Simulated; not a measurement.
**B₂H₂Cl₄: inputs that go wrong**

Aim: try 3 inputs for B₂H₂Cl₄ as typed, read how each ends, and find what has to change.

Method: the settings change from run to run; program: unnamed code, Gaussian basis.

**1. The relaxed structure**

An earlier PBE0-D4 in a triple-zeta def2 set relaxation fixed the geometry.

8 atoms, charge 0, spin multiplicity 1.

Atoms are counted from 1 here; the program's logs count them from 0.

Bond lengths: Cl1–B2 1.765 Å, B2–Cl3 1.962 Å, B2–Cl6 1.962 Å, B2–H7 1.185 Å, Cl3–B4 1.962 Å, B4–Cl5 1.765 Å, B4–Cl6 1.962 Å, B4–H8 1.185 Å. Angles: Cl1–B2–Cl3 112.2°, Cl1–B2–Cl6 112.2°, Cl1–B2–H7 118.8°, Cl3–B2–Cl6 93.9°, Cl3–B2–H7 108.4°, Cl6–B2–H7 108.4°, B2–Cl3–B4 86.1°, Cl3–B4–Cl5 112.2°, Cl3–B4–Cl6 93.9°, Cl3–B4–H8 108.4°, Cl5–B4–Cl6 112.2°, Cl5–B4–H8 118.8°, Cl6–B4–H8 108.4°, B2–Cl6–B4 86.1°.

**2. Attempt 1**

The input, in.yaml:

```yaml
crystal:
  periodic: [false, false, false]
  atoms:
    - {symbol: Cl, position_ang: [0.529414, 0.246896, 1.552583]}
    - {symbol: B, position_ang: [0.578411, 0.260649, 0.559180]}
    - {symbol: Cl, position_ang: [-0.262315, 0.798338, -0.035882]}
    - {symbol: B, position_ang: [-0.700036, -0.273660, -0.596926]}
    - {symbol: Cl, position_ang: [-0.551621, -0.264886, -1.798294]}
    - {symbol: Cl, position_ang: [0.246650, -0.946030, 0.024176]}
    - {symbol: H, position_ang: [1.193592, 0.372240, 0.181236]}
    - {symbol: H, position_ang: [-1.210258, -0.392562, -0.243567]}
basis:
  gaussian: {orbitals: def2-mTZVP, fitting: {mean_field: def2-universal-jkfit}}
hamiltonian: {xc: {name: B97M-V}}
scf: {lower_state_search: full}
output: {forces: true}
```

Command:

```console
$ dft run in.yaml --threads 4 --pin off --events-out ev --progress --plain --max-ram 10444MiB
```

Standard output, shortened:

```text
Functional definition: B97M-V
  name "B97M-V"
  cite "Mardirossian & Head-Gordon, J. Chem. Phys. 142, 074111 (2015) doi:10.1063/1.4907719"
  cite "Becke, J. Chem. Phys. 107, 8554 (1997) doi:10.1063/1.475007"
  cite "Vydrov & Van Voorhis, J. Chem. Phys. 133, 244103 (2010) doi:10.1063/1.3521275"
  # Of w^i u^j: cxij and so on, Table III.
[...]
  gx(w, u) = cx00 + cx01*u + cx02*u^2 + (cx10 + cx11*u)*w
  gss(w, u) = css00 + css02*u^2 + css10*w + (css32*w^3 + css42*w^4)*u^2
  gos(w, u) = cos00 + cos01*u + cos03*u^3 + cos10*w + cos32*w^3*u^2
[...]
      + integral(e_c_pw_mod_opposite_spin*gos(b97_w_opposite, b97_u_opposite)) + vv10(b, c)
698 factors; integrals over basis functions are off by at most 4.1e-2 eV
[...]
mean field -51357.23910033 eV, -1887.3437257502 hartree, gradient 1.1e-5 eV, S^2 0.000000; 0 other end points of the search recorded, 0 dependent functions left out
[...]
reference -51357.23916077 eV, -1887.3437279712 hartree; 40, 40 occupied and 92, 92 virtual orbitals, 698 factors
Total energy: -51357.23916077 eV, -1887.3437279712 hartree
Atom 0 at     0.529414     0.246896     1.552583 Å, force     0.474650     2.378738   171.662586 eV/Å
Atom 1 at     0.578411     0.260649     0.559180 Å, force    31.687317   -15.386237   -86.967735 eV/Å
Atom 2 at    -0.262315     0.798338    -0.035882 Å, force   -45.771654    85.921187   -22.967285 eV/Å
Atom 3 at    -0.700036    -0.273660    -0.596926 Å, force    13.552103    -1.504284   -12.471541 eV/Å
Atom 4 at    -0.551621    -0.264886    -1.798294 Å, force     1.509073    -1.678957   -68.805276 eV/Å
Atom 5 at     0.246650    -0.946030     0.024176 Å, force    22.466103   -62.195013     3.575382 eV/Å
Atom 6 at     1.193592     0.372240     0.181236 Å, force    35.205451     7.158335   -18.394471 eV/Å
Atom 7 at    -1.210258    -0.392562    -0.243567 Å, force   -59.123044   -14.693768    34.368340 eV/Å
Dipole moment:     0.062980    -0.050388    -0.015096 e Å
```

Wall time 7 s (4 threads of Arm Neoverse V2, shared host).

What is wrong: It ended without an error, which proves nothing about the input. The geometry is squeezed well below its size. The shortest distance is 0.63 Å (B4–H8), against 1.19 Å in the relaxed molecule. Its coordinates are also moved off the relaxed structure. Its energy is no property of the relaxed molecule. Fix: use the relaxed coordinates.

**3. Attempt 2**

The input, in.yaml:

```yaml
crystal:
  periodic: [false, false, false]
  atoms:
    - {symbol: Cl, position_ang: [1.011149, 0.597609, 2.500512]}
    - {symbol: B, position_ang: [1.260430, 0.195341, 0.988454]}
    - {symbol: Cl, position_ang: [-0.435553, 1.355870, -0.005842]}
    - {symbol: B, position_ang: [-0.909892, -0.679828, -0.928356]}
    - {symbol: Cl, position_ang: [-0.983119, -0.194126, -2.769506]}
    - {symbol: Cl, position_ang: [0.444971, -1.459730, 0.024722]}
    - {symbol: H, position_ang: [2.065298, 0.452282, 0.231133]}
    - {symbol: H, position_ang: [-1.948692, -0.359743, -0.337255]}
basis:
  gaussian: {orbitals: pcseg-2, nuclear_model: gaussian}
hamiltonian: {xc: {name: HF}}
correlation: {method: mp2, frozen_orbitals: {Cl: 0}}
output: {forces: true}
```

Launched as before.

Standard output:

```text
Functional definition: HF
  name "HF"
  cite "Fock, Z. Phys. 61, 126 (1930) doi:10.1007/BF01340294"
  parent pbe
  exchange = exact_x
  correlation = 0
Error: "frozen_orbitals" has no count for B
```

It took 0.05 s on 4 threads of Arm Neoverse V2, shared host.

What is wrong: The program refused the input. Frozen orbitals are typed for one element alone, and the program wants a count for each. Its coordinates are also moved off the relaxed structure. Cure: leave frozen_orbitals out, or give every element a count that its core really has.

**4. Attempt 3**

The input, in.yaml:

```yaml
crystal:
  periodic: [false, false, false]
  atoms:
    - {symbol: Cl, position_ang: [0.859291, 0.372635, 2.575041]}
    - {symbol: B, position_ang: [1.005375, 0.342227, 0.816277]}
    - {symbol: Cl, position_ang: [-0.414519, 1.371738, -0.063797]}
    - {symbol: B, position_ang: [-1.004203, -0.341928, -0.816097]}
    - {symbol: Cl, position_ang: [-0.875739, -0.377621, -2.576020]}
    - {symbol: Cl, position_ang: [0.423776, -1.369406, 0.053101]}
    - {symbol: H, position_ang: [2.042322, 0.638425, 0.324427]}
    - {symbol: H, position_ang: [-2.036304, -0.636070, -0.312923]}
basis:
  gaussian: {orbitals: def2-TZVPD, fitting: {mean_field: def2-universal-jkfit}}
magnetization: {spin_polarized: true, initial_magnetization: 2}
hamiltonian: {xc: {name: revPBE}}
scf: {lower_state_search: light}
charge: 1
output: {forces: true}
```

Same command.

Standard output:

```text
Error: YAML parse error: error: line 17 column 1: unknown field `charge`, expected one of crystal, accuracy, basis, kpoints, hamiltonian, magnetization, projection, total_charge, correlation, batch, efield, external_charges, scf, relax, neb, saddle, md, ramp, phonons, dielectric, real_time, elastic, magnetic_configurations, gw, evaluate, workflow, output, checkpoint, execution
  --> <input>:17:1
   |
15 | hamiltonian: {xc: {name: revPBE}}
16 | scf: {lower_state_search: light}
17 | charge: 1
   | ^ unknown field `charge`, expected one of crystal, accuracy, basis, kpoints, hamiltonian, magnetization, projection, total_charge, correlation, batch, efield, external_charges, scf, relax, neb, saddle, md, ramp, phonons, dielectric, real_time, elastic, magnetic_configurations, gw, evaluate, workflow, output, checkpoint, execution
18 | output: {forces: true}
   |
```

Wall time 0.05 s (4 threads of Arm Neoverse V2, shared host).

**Diagnosis.** Refused before any calculation. The input holds a key that doesn't belong there. Fix: remove the key, or spell it as the input reference has it, and set charge and spin to those of the species named.

**5. How the tries ended**

| attempt | level | ended | cause | time |
| --- | --- | --- | --- | --- |
| 1 | B97M-V/def2-mTZVP | converged | the geometry is squeezed well below its size | 7 s |
| 2 | MP2/pcseg-2 | refused | frozen orbitals are typed for one element alone, and the program wants a count for each | 0.05 s |
| 3 | revPBE/def2-TZVPD | refused | the input holds a key that doesn't belong there | 0.05 s |

In words: 1 converged, 2 refused. A refusal costs next to no computing time. The dangerous case is the input that converges on a wrong geometry, charge, spin, basis or grid: often only a look at the input shows it.
